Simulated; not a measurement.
# BiTe: a trial structure relaxed, part 3 of 4

Where does BiTe go from the start given, structure reported for this formula (P-3m1, No. 164)?

DFT PBE, scalar-relativistic, plane waves, PAW. Earlier steps stand in the parts before.

### Step 5. Second relaxation

Input file input.yaml:

```yaml
crystal:
  lattice:
    - [4.4789753406, 0.0, 0.0]
    - [-2.2394876703, 3.8789064279, 0.0]
    - [0.0, 0.0, 25.0783526516]
  atoms:
    - { symbol: Bi, position: [0.0, 0.0, 0.1297808465] }
    - { symbol: Bi, position: [0.0, 0.0, 0.8702191535] }
    - { symbol: Bi, position: [0.3333333333, 0.6666666667, 0.2918626101] }
    - { symbol: Bi, position: [0.6666666667, 0.3333333333, 0.7081373899] }
    - { symbol: Bi, position: [0.6666666667, 0.3333333333, 0.4666476977] }
    - { symbol: Bi, position: [0.3333333333, 0.6666666667, 0.5333523023] }
    - { symbol: Te, position: [0.3333333333, 0.6666666667, 0.062047547] }
    - { symbol: Te, position: [0.6666666667, 0.3333333333, 0.937952453] }
    - { symbol: Te, position: [0.6666666667, 0.3333333333, 0.2112803962] }
    - { symbol: Te, position: [0.3333333333, 0.6666666667, 0.7887196038] }
    - { symbol: Te, position: [0.0, 0.0, 0.3605986611] }
    - { symbol: Te, position: [0.0, 0.0, 0.6394013389] }
basis:
  ecutwfc: 420
kpoints:
  mp_grid: { grid: [12, 12, 2] }
hamiltonian:
  xc: pbe
scf:
  occupations: { method: gaussian, width: 0.1 }
output:
  forces: true
  stress: true
  eigenvalues: true
relax:
  adjacent_minimum: "off"
  f_tol: 0.01
  max_steps: 80
  cell: { stress_tol: 0.05 }
```

The run is started by

```sh
dft run input.yaml --threads 4 --pin off --max-ram 10240MiB --backend cpu --events-out ev --progress --plain --runs-dir out
```

Output:

```text
Warning: RAYON_NUM_THREADS=4 ignored (pool sized by the plan → 4); use --threads N
Engine: dft, aarch64-unknown-linux-gnu
Pseudopotentials: kind: paw
Pseudopotential: Bi, paw, valence charge 15, recommended cutoff 420 eV (normal), Bi.paw
Pseudopotential: Te, paw, valence charge 16, recommended cutoff 420 eV (normal), Te.paw
Functional definition: PBE
  parameter kappa = 0.804
  parameter beta = 0.06672455060314922
  exchange = pbe_x(kappa = kappa, mu = beta*pi^2/3)
  correlation = pbe_c(beta = beta)
Crystal: 12 atoms, lattice volume = 435.699 Å³
Basis set: ecut = 420 eV, 8561 PW (Γ), exchange–correlation on 60×60×360 points (8 copies of the dense FFT grid, shifted against one another)
Bands: 112, of which v1, the nominal top of the filled ones, is band 93 counted from 1 (92 counted from 0)
Symmetry: 12 space group operations
Space group: P-3m1 (ITA 164), of the structure as read, at distance tolerance 7.6e-5 Å
k-points: 38 of 288
Non-local potential: Bi, projectors of the file, l = 0: 2, l = 1: 2, l = 2: 2, l = 3: 2
Non-local potential: Te, projectors of the file, l = 0: 2, l = 1: 2, l = 2: 2, l = 3: 2
PAW form: soft (Blöchl's): semilocal exchange-correlation on the pseudo side does not see the compensation charge
PAW one-centre angular grid: Bi, 590 points (default); XC on 64 Gauss nodes
PAW one-centre angular grid: Te, 590 points (default); XC on 64 Gauss nodes
Initial density: superposition of atomic densities (neutral atoms: chi_scale 0, normalization atom), corrected by the library's trained network
Initial wavefunctions: pseudopotential atomic-orbital guess
Functional: x = pbe(κ = 0.804, μ = 0.2195149727645171), c = pbe(β = 0.06672455060314922)
SCF iter   1: F=—  HF=-116261.470527 eV  |F-HF|=—  |Δ(HF+E_count)|=         —  Δρ=1.42e-3  dr2=9.52e-2  ethr=1.77e-3  ⟨swp⟩=8.3  Hψ=17895  notcnv=0  defer=5
preconditioner: auto → LDOS  [metal: Δε(μ)=0.074 eV  Ē_g=8.196 eV  σ=0.100 eV  W_gap=0.38  n_scr=96 (ndim 8)  ℏωp=14.5 eV  f_vac=0.026  D(μ)=0.31/eV (n_scr^D=2)  β→1.0]
SCF iter   2: F=—  HF=-116261.608306 eV  |F-HF|=—  |Δ(HF+E_count)|=   1.38e-1  Δρ=3.70e-3  dr2=3.95e0  ethr=5.12e-5  ⟨swp⟩=2.0  Hψ=8095  notcnv=0  defer=379
SCF iter   3: F=—  HF=-116261.470109 eV  |F-HF|=—  |Δ(HF+E_count)|=   1.38e-1  Δρ=1.68e-3  dr2=2.58e-1  ethr=5.12e-5  ⟨swp⟩=2.5  Hψ=6050  notcnv=0  defer=329
SCF iter   4: F=—  HF=-116261.456653 eV  |F-HF|=—  |Δ(HF+E_count)|=   1.35e-2  Δρ=4.79e-4  dr2=1.02e-2  ethr=5.12e-5  ⟨swp⟩=1.7  Hψ=4944  notcnv=0  defer=7
SCF iter   5: F=—  HF=-116261.456152 eV  |F-HF|=—  |Δ(HF+E_count)|=   5.00e-4  Δρ=3.28e-4  dr2=6.29e-3  ethr=5.48e-6  ⟨swp⟩=2.0  Hψ=4490  notcnv=0  defer=7
SCF iter   6: F=—  HF=-116261.455684 eV  |F-HF|=—  |Δ(HF+E_count)|=   4.69e-4  Δρ=1.11e-4  dr2=6.55e-4  ethr=3.38e-6  ⟨swp⟩=2.0  Hψ=4205  notcnv=0  defer=7
SCF iter   7: F=—  HF=-116261.455667 eV  |F-HF|=—  |Δ(HF+E_count)|=   1.65e-5  Δρ=4.30e-5  dr2=3.25e-5  ethr=3.52e-7  ⟨swp⟩=1.3  Hψ=3827  notcnv=0  defer=7
SCF iter   8: F=—  HF=-116261.455973 eV  |F-HF|=—  |Δ(HF+E_count)|=   3.06e-4  Δρ=1.86e-5  dr2=2.91e-6  ethr=1.75e-8  ⟨swp⟩=2.0  Hψ=4612  notcnv=0  defer=6
SCF iter   9: F=—  HF=-116261.455974 eV  |F-HF|=—  |Δ(HF+E_count)|=   4.32e-7  Δρ=8.45e-6  dr2=7.15e-7  ethr=1.56e-9  ⟨swp⟩=2.0  Hψ=5808  notcnv=0  defer=6
SCF iter  10: F=-116261.455974 eV  HF=-116261.455974 eV  |F-HF|=2.55e-8  |Δ(HF+E_count)|=   1.36e-7  Δρ=2.95e-6  dr2=2.48e-8  ethr=5.38e-11  ⟨swp⟩=10.9  Hψ=23064  notcnv=0
SCF 1 converged in 10 iterations: F = -116261.455974 eV  dr2 = 2.48e-8
relax step   1: F+E_penalty+E_count = -116261.45597377 eV  Δ(F+E_penalty+E_count) = +0.000e0 eV  max|allowed force component| = 1.191e-2 eV/Å  Δτ_max = 0.0000 Å  P = +0.010 GPa  Ω = 435.699 Å³  (10 SCF iters, dr2 threshold 1.00e-7 eV, accepted)
Crystal: 12 atoms, lattice volume = 435.914 Å³
Initial density: handed on by an earlier stage of this run
Initial wavefunctions: those handed on with the density
iter 1 solved again at ethr=1.36e-7 eV; its pass at ethr=3.10e-3 eV (dr2=2.53e-4 eV) is discarded
SCF iter   1: F=—  HF=-116261.455686 eV  |F-HF|=—  |Δ(HF+E_count)|=         —  Δρ=5.01e-5  dr2=2.49e-4  ethr=1.36e-7  ⟨swp⟩=3.0  Hψ=18115  notcnv=0
preconditioner: auto → LDOS  [insulator: Δε(μ)=0.179 eV  Ē_g=8.199 eV  σ=0.100 eV  W_gap=0.64  n_scr=96 (ndim 8)  ℏωp=14.4 eV  f_vac=0.026  D(μ)=0.39/eV (n_scr^D=2)  ε∞_Penn≈4.1  β→1.0]
SCF iter   2: F=—  HF=-116261.456463 eV  |F-HF|=—  |Δ(HF+E_count)|=   7.76e-4  Δρ=3.09e-4  dr2=1.65e-2  ethr=1.34e-7  ⟨swp⟩=2.1  Hψ=6658  notcnv=0  recentre
SCF iter   3: F=—  HF=-116261.455684 eV  |F-HF|=—  |Δ(HF+E_count)|=   7.79e-4  Δρ=2.31e-5  dr2=3.33e-5  ethr=1.34e-7  ⟨swp⟩=2.0  Hψ=6655  notcnv=0
SCF iter   4: F=—  HF=-116261.455759 eV  |F-HF|=—  |Δ(HF+E_count)|=   7.43e-5  Δρ=1.43e-5  dr2=1.20e-5  ethr=1.79e-8  ⟨swp⟩=1.6  Hψ=4411  notcnv=0
SCF iter   5: F=—  HF=-116261.455969 eV  |F-HF|=—  |Δ(HF+E_count)|=   2.11e-4  Δρ=8.56e-6  dr2=1.30e-6  ethr=6.47e-9  ⟨swp⟩=1.2  Hψ=4334  notcnv=0
SCF iter   6: F=—  HF=-116261.455969 eV  |F-HF|=—  |Δ(HF+E_count)|=   9.57e-8  Δρ=3.48e-6  dr2=4.46e-8  ethr=6.97e-10  ⟨swp⟩=1.6  Hψ=4454  notcnv=0
SCF iter   7: F=—  HF=-116261.455969 eV  |F-HF|=—  |Δ(HF+E_count)|=   1.48e-8  Δρ=1.62e-6  dr2=8.90e-9  ethr=4.77e-12  ⟨swp⟩=6.6  Hψ=17116  notcnv=0
SCF iter   8: F=-116261.455969 eV  HF=-116261.455969 eV  |F-HF|=1.46e-10  |Δ(HF+E_count)|=   4.50e-9  Δρ=4.47e-7  dr2=7.11e-10  ethr=4.77e-12  ⟨swp⟩=4.0  Hψ=12434  notcnv=0
SCF 2 converged in 8 iterations: F = -116261.455969 eV  dr2 = 7.11e-10
relax step   2: F+E_penalty+E_count = -116261.45596901 eV  Δ(F+E_penalty+E_count) = +4.762e-6 eV  max|allowed force component| = 6.310e-3 eV/Å  Δτ_max = 0.0025 Å  P = -0.005 GPa  Ω = 435.914 Å³  energy of the carried Pulay correction = -3.503e-5 eV  (8 SCF iters, dr2 threshold 8.87e-9 eV, accepted)
Initial wavefunctions: pseudopotential atomic-orbital guess (no wavefunctions were taken with the density)
iter 1 solved again at ethr=5.90e-7 eV; its pass at ethr=3.10e-3 eV (dr2=1.10e-3 eV) is discarded
SCF iter   1: F=—  HF=-116261.455640 eV  |F-HF|=—  |Δ(HF+E_count)|=         —  Δρ=2.55e-5  dr2=6.74e-8  ethr=5.90e-7  ⟨swp⟩=3.4  Hψ=29065  notcnv=0
eigensolver tolerance schedule: the retry pair's looser diagonalisation over-reported the residual by 16285.17 of it (diagonalisation noise at an unbounded share of the residual, at the tolerance the schedule requests for it); recorded, not acted on — ethr = c·dr2/N_el stays at c = 1.0e-1
preconditioner: auto → LDOS  [insulator: Δε(μ)=0.180 eV  Ē_g=8.199 eV  σ=0.100 eV  W_gap=0.65  n_scr=96 (ndim 8)  ℏωp=14.4 eV  f_vac=0.026  D(μ)=0.39/eV (n_scr^D=2)  ε∞_Penn≈4.1  β→1.0]
SCF iter   2: F=—  HF=-116261.456013 eV  |F-HF|=—  |Δ(HF+E_count)|=   3.73e-4  Δρ=2.60e-6  dr2=3.11e-8  ethr=3.62e-11  ⟨swp⟩=4.0  Hψ=11915  notcnv=0
SCF iter   3: F=—  HF=-116261.456012 eV  |F-HF|=—  |Δ(HF+E_count)|=   9.42e-8  Δρ=1.76e-6  dr2=1.14e-7  ethr=1.67e-11  ⟨swp⟩=2.0  Hψ=7796  notcnv=0  recentre
SCF iter   4: F=—  HF=-116261.456013 eV  |F-HF|=—  |Δ(HF+E_count)|=   8.58e-8  Δρ=1.50e-6  dr2=1.15e-7  ethr=1.67e-11  ⟨swp⟩=2.1  Hψ=7418  notcnv=0
SCF iter   5: F=—  HF=-116261.456013 eV  |F-HF|=—  |Δ(HF+E_count)|=   9.95e-9  Δρ=6.11e-7  dr2=3.22e-8  ethr=1.67e-11  ⟨swp⟩=2.0  Hψ=4620  notcnv=0
SCF iter   6: F=—  HF=-116261.456013 eV  |F-HF|=—  |Δ(HF+E_count)|=   1.03e-9  Δρ=2.93e-7  dr2=2.72e-10  ethr=1.67e-11  ⟨swp⟩=1.0  Hψ=4256  notcnv=0
SCF iter   7: F=-116261.456013 eV  HF=-116261.456013 eV  |F-HF|=1.46e-10  |Δ(HF+E_count)|=   3.70e-9  Δρ=1.12e-7  dr2=9.63e-11  ethr=1.00e-12  ⟨swp⟩=7.1  Hψ=17134  notcnv=0
SCF 3 converged in 7 iterations: F = -116261.456013 eV  dr2 = 9.63e-11
relax step   3: F+E_penalty+E_count = -116261.45601257 eV  Δ(F+E_penalty+E_count) = -4.356e-5 eV  max|allowed force component| = 6.298e-3 eV/Å  Δτ_max = 0.0000 Å  P = -0.005 GPa  Ω = 435.914 Å³  stress off target by 5.83e-3 GPa  SCF on the basis re-selected at this cell (its energy is not comparable with the rows above)  (7 SCF iters)
basis re-selected at this cell: Δ(F+E_penalty+E_count) = -4.356e-5 eV, ΔP = -0.000 GPa vs the last step (what re-selecting the basis moved, of the pressure what is left beyond the Pulay correction that the steps carried, after the strain that the cell walked since its last selection, with what the two solves' SCF thresholds leave and, on support functions, any second-order correction that the steps lacked; it is no measure of the basis error at this ecutwfc). This SCF's stress stands 5.83e-3 GPa from its target on what of the cell is left free (relax.cell.stress_tol is 5.00e-2 GPa) and its largest allowed force component is 6.30e-3 eV/Å (relax.f_tol is 1.00e-2 eV/Å): within both
SCF converged after 7 iterations
Free energy (F): -116261.456013 eV
Harris-Foulkes:  -116261.456013 eV  (|F-HF|=1.46e-10)
Internal energy: -116261.454069 eV  (E = F + TS)
E sigma→0 (E₀):  -116261.455041 eV
Entropy (-TS):   -0.001943 eV (-0.162 meV/atom)
Fermi energy:    8.691662 eV
--- Per-component energies (eV) ---
  E_band       = -2354.398528
  E_kinetic    = 2887.122672
  E_local      = -17900.341127  (includes V_loc(G=0)·N_el)
  E_nonlocal   = 1501.731607
  E_hartree    = 8319.944946
  E_xc         = -1651.846314
  E_vxc        = -1487.262724  (∫ρ·V_xc dr)
  E_paw        = -91951.459378  (= ΣΔE_a)
  E_vpaw       = -3995.535544  (= ΣTr[D̂ρ^β])
  E_aug_tail   = -0.003815  (compensation charges beyond the density's cutoff)
  E_ewald      = -17466.602660
  E_smearing   = -0.001943  (= −TS)
  E_closure    = 0.000000  (closes the sum)
  Σ components = -116261.456013   (vs F -116261.456013, Δ=0.00e0)
--- Forces (eV/Å), atoms counted from 1 ---
  atom   1  Bi    -0.00000000    -0.00000000     0.00629767
  atom   2  Bi     0.00000000     0.00000000    -0.00629767
  atom   3  Bi     0.00000000     0.00000000    -0.00206156
  atom   4  Bi    -0.00000000    -0.00000000     0.00206156
  atom   5  Bi     0.00000000     0.00000000    -0.00098865
  atom   6  Bi    -0.00000000    -0.00000000     0.00098865
  atom   7  Te    -0.00000000     0.00000000    -0.00285094
  atom   8  Te     0.00000000    -0.00000000     0.00285094
  atom   9  Te    -0.00000000     0.00000000    -0.00291389
  atom  10  Te     0.00000000    -0.00000000     0.00291389
  atom  11  Te     0.00000000    -0.00000000     0.00139180
  atom  12  Te    -0.00000000     0.00000000    -0.00139180
  max |Σ_I F_I| component: 3.32e-18 eV/Å
--- Stress (GPa, compression-positive) ---
       -0.005830       0.000000      -0.000000
        0.000000      -0.005830       0.000000
       -0.000000       0.000000      -0.003657
  P = ⅓ Tr σ = -0.0051 GPa (-0.051 kbar)
--- Band table (eV; the first three rows and the last of 38) ---
  k-point 0: bands = ["-28.2588", "-28.2588", "-28.2588", "-28.2588", "-28.2549", "-28.2549", "-28.2549", "-28.2549", "-28.2532", "-28.2531", "-28.2054", "-28.2054", "-28.2052", "-28.2052", "-28.1890", "-28.1890", "-28.1878", "-28.1878", "-28.1815", "-28.1815", "-28.0787", "-28.0787", "-28.0735", "-28.0735", "-28.0735", "-28.0735", "-28.0489", "-28.0489", "-28.0488", "-28.0488", "-14.8178", "-14.8178", "-14.8178", "-14.8178", "-14.8101", "-14.8101", "-14.8074", "-14.8074", "-14.8074", "-14.8074", "-14.7897", "-14.7897", "-14.7897", "-14.7897", "-14.7834", "-14.7834", "-14.7799", "-14.7799", "-14.7799", "-14.7799", "-13.9514", "-13.9514", "-13.8311", "-13.8311", "-13.8268", "-13.6888", "-13.6751", "-13.6751", "-13.5847", "-13.5847", "-4.6318", "-4.5947", "-4.2049", "-4.1097", "-3.5110", "-2.5506", "-2.5312", "-0.9305", "-0.9131", "0.0695", "0.1403", "0.6379", "6.0167", "6.3203", "6.3836", "6.5811", "6.5811", "6.6019", "6.6019", "6.7704", "6.7704", "6.7963", "6.8335", "6.8335", "6.9387", "7.3130", "7.3130", "7.3828", "7.3828", "7.9636", "8.2959", "8.2959", "8.4636", "8.6621", "9.2083", "9.2083", "9.2407", "9.2407", "9.3470", "9.7732", "10.1428", "10.1660", "10.1660", "10.1898", "10.1898", "10.3635", "11.0261", "11.0261", "13.3196", "13.3851", "14.0209", "14.0368"]
  k-point 1: bands = ["-28.2588", "-28.2588", "-28.2588", "-28.2588", "-28.2549", "-28.2549", "-28.2549", "-28.2549", "-28.2531", "-28.2531", "-28.2054", "-28.2054", "-28.2052", "-28.2052", "-28.1890", "-28.1890", "-28.1878", "-28.1878", "-28.1815", "-28.1815", "-28.0787", "-28.0787", "-28.0735", "-28.0735", "-28.0735", "-28.0735", "-28.0489", "-28.0489", "-28.0488", "-28.0488", "-14.8178", "-14.8178", "-14.8178", "-14.8178", "-14.8101", "-14.8101", "-14.8074", "-14.8074", "-14.8074", "-14.8074", "-14.7897", "-14.7897", "-14.7897", "-14.7897", "-14.7834", "-14.7834", "-14.7799", "-14.7799", "-14.7799", "-14.7799", "-13.9514", "-13.9514", "-13.8311", "-13.8311", "-13.8268", "-13.6888", "-13.6751", "-13.6751", "-13.5847", "-13.5847", "-4.6247", "-4.6037", "-4.1749", "-4.1415", "-3.5028", "-2.6282", "-2.4506", "-1.0765", "-0.7270", "-0.1069", "0.2986", "0.6085", "6.0611", "6.1758", "6.5624", "6.5817", "6.5817", "6.6010", "6.6010", "6.6799", "6.7727", "6.7727", "6.8310", "6.8310", "6.9780", "7.3200", "7.3200", "7.3756", "7.3756", "7.9562", "8.2989", "8.2989", "8.5191", "8.5996", "9.1364", "9.1364", "9.3265", "9.3265", "9.3913", "9.7153", "10.0567", "10.0567", "10.1918", "10.2890", "10.2890", "10.3413", "11.0194", "11.0194", "13.3340", "13.3899", "13.8812", "13.9475"]
  k-point 2: bands = ["-28.2588", "-28.2588", "-28.2588", "-28.2588", "-28.2549", "-28.2549", "-28.2549", "-28.2549", "-28.2531", "-28.2531", "-28.2054", "-28.2054", "-28.2052", "-28.2052", "-28.1890", "-28.1890", "-28.1879", "-28.1878", "-28.1815", "-28.1815", "-28.0787", "-28.0787", "-28.0735", "-28.0735", "-28.0735", "-28.0735", "-28.0488", "-28.0488", "-28.0488", "-28.0488", "-14.8182", "-14.8182", "-14.8172", "-14.8172", "-14.8097", "-14.8097", "-14.8078", "-14.8078", "-14.8074", "-14.8074", "-14.7901", "-14.7901", "-14.7891", "-14.7891", "-14.7830", "-14.7830", "-14.7803", "-14.7803", "-14.7799", "-14.7799", "-13.9507", "-13.9465", "-13.8312", "-13.8280", "-13.8246", "-13.6900", "-13.6774", "-13.6757", "-13.5909", "-13.5850", "-4.5756", "-4.5388", "-4.1521", "-4.0583", "-3.4564", "-2.5194", "-2.5009", "-0.9499", "-0.9288", "0.0078", "0.0570", "0.5464", "5.8893", "5.9344", "5.9692", "6.0945", "6.2690", "6.3865", "6.4197", "6.6551", "6.6788", "6.7297", "6.7643", "6.8563", "6.9959", "7.3463", "7.3689", "7.4297", "7.5003", "7.8654", "8.1968", "8.2197", "8.6055", "8.8421", "9.1649", "9.2422", "9.2792", "9.4243", "9.4286", "9.9006", "10.1598", "10.2831", "10.3816", "10.3938", "10.4608", "10.5983", "11.1380", "11.1418", "13.2799", "13.3781", "13.5619", "13.6177"]
  k-point 37: bands = ["-28.2584", "-28.2584", "-28.2583", "-28.2583", "-28.2550", "-28.2550", "-28.2550", "-28.2550", "-28.2527", "-28.2527", "-28.2051", "-28.2047", "-28.2047", "-28.2046", "-28.1895", "-28.1886", "-28.1886", "-28.1877", "-28.1810", "-28.1810", "-28.0783", "-28.0783", "-28.0737", "-28.0737", "-28.0737", "-28.0737", "-28.0483", "-28.0483", "-28.0483", "-28.0483", "-14.8202", "-14.8202", "-14.8165", "-14.8165", "-14.8077", "-14.8077", "-14.8076", "-14.8076", "-14.8039", "-14.8039", "-14.7923", "-14.7923", "-14.7889", "-14.7889", "-14.7797", "-14.7797", "-14.7796", "-14.7796", "-14.7771", "-14.7771", "-13.9388", "-13.8031", "-13.8031", "-13.7923", "-13.7713", "-13.7713", "-13.7101", "-13.7041", "-13.7041", "-13.5955", "-2.5221", "-2.5154", "-2.5002", "-2.5002", "-2.2714", "-2.2670", "-2.1906", "-2.1906", "-2.1851", "-2.1851", "-1.5445", "-1.5445", "3.9168", "3.9168", "4.2929", "4.3000", "4.3375", "4.3375", "4.8165", "4.8165", "5.0853", "5.3747", "5.4738", "5.4738", "6.2326", "6.4407", "6.4407", "6.8596", "6.8596", "7.0351", "7.6808", "7.7117", "7.7117", "9.6120", "9.6120", "9.6935", "10.5127", "10.5305", "10.5305", "11.2335", "11.2561", "11.2561", "12.2225", "12.2392", "12.2392", "12.5126", "12.6665", "12.6665", "13.7758", "14.0983", "14.0983", "14.2405"]
--- Relaxed structure (2 steps of the walk, 2 accepted, 1 SCFs on fresh bases) ---
  F+E_penalty+E_count = -116261.45601257 eV   max|allowed force component| = 6.298e-3 eV/Å   (the final SCF, on the basis selected at the relaxed cell)
  cell:  # Å, volume = 435.9138 Å³
    - [4.480572670170135, 0.0, 4.4886932172649835e-20]
    - [-2.2402863350850675, 3.8802897558696117, -2.2443466086324656e-20]
    - [2.5132764279095693e-19, 1.5290501836885683e-32, 25.07280463744677]
  atoms:
    - { symbol: Bi, position: [-4.111689621489534e-20, -1.020611368278767e-33, 0.1296816306587253] }
    - { symbol: Bi, position: [4.1116896214896485e-20, 1.097846823175538e-33, 0.8703183693412747] }
    - { symbol: Bi, position: [0.33333333333333326, 0.6666666666666665, 0.29187524698399725] }
    - { symbol: Bi, position: [0.6666666666666665, 0.33333333333333326, 0.7081247530160026] }
    - { symbol: Bi, position: [0.6666666666666665, 0.33333333333333326, 0.4666611513185475] }
    - { symbol: Bi, position: [0.33333333333333326, 0.6666666666666665, 0.5333388486814525] }
    - { symbol: Te, position: [0.33333333333333326, 0.6666666666666665, 0.06203997272895693] }
    - { symbol: Te, position: [0.6666666666666665, 0.33333333333333326, 0.937960027271043] }
    - { symbol: Te, position: [0.6666666666666665, 0.33333333333333326, 0.21134063273682288] }
    - { symbol: Te, position: [0.33333333333333326, 0.6666666666666665, 0.7886593672631771] }
    - { symbol: Te, position: [-5.812611937349999e-21, 3.86177274483857e-35, 0.36058463515844175] }
    - { symbol: Te, position: [5.812611937350137e-21, 3.8617727448385185e-35, 0.6394153648415584] }
```

Run time: 1.9 min. Hardware: 4 threads of Arm Neoverse V1, shared host; peak memory 2 GiB.

Relaxation path:

| step | energy from step 1 (eV/cell) | largest force component (eV/Å) | pressure (GPa) | volume (Å³) |
| --- | --- | --- | --- | --- |
| 1 | 0.0000 | 0.0119 | 0.01 | 435.70 |
| 2 | 0.0000 | 0.0063 | -0.01 | 435.91 |
| 3 | 0.0000 | 0.0063 | -0.01 | 435.91 |

Step 1 is the start. Step 3 repeats the geometry before it on a plane-wave basis chosen anew for that cell, so its energy need not be comparable with the rows above.

|  | before | after | change |
| --- | --- | --- | --- |
| a (Å) | 4.479 | 4.481 | 0.0 % |
| b (Å) | 4.479 | 4.481 | 0.0 % |
| c (Å) | 25.078 | 25.073 | 0.0 % |
| volume (Å³/atom) | 36.31 | 36.33 | 0.0 % |
| shortest distance (Å) | 3.080 | 3.080 | 0.0 % |
| space group (0.01 Å) | P-3m1 | P-3m1 | same |

The run keeps the 12 symmetry operations of the start, so it could not have lowered the symmetry.

(Continued in part 4 of 4.)
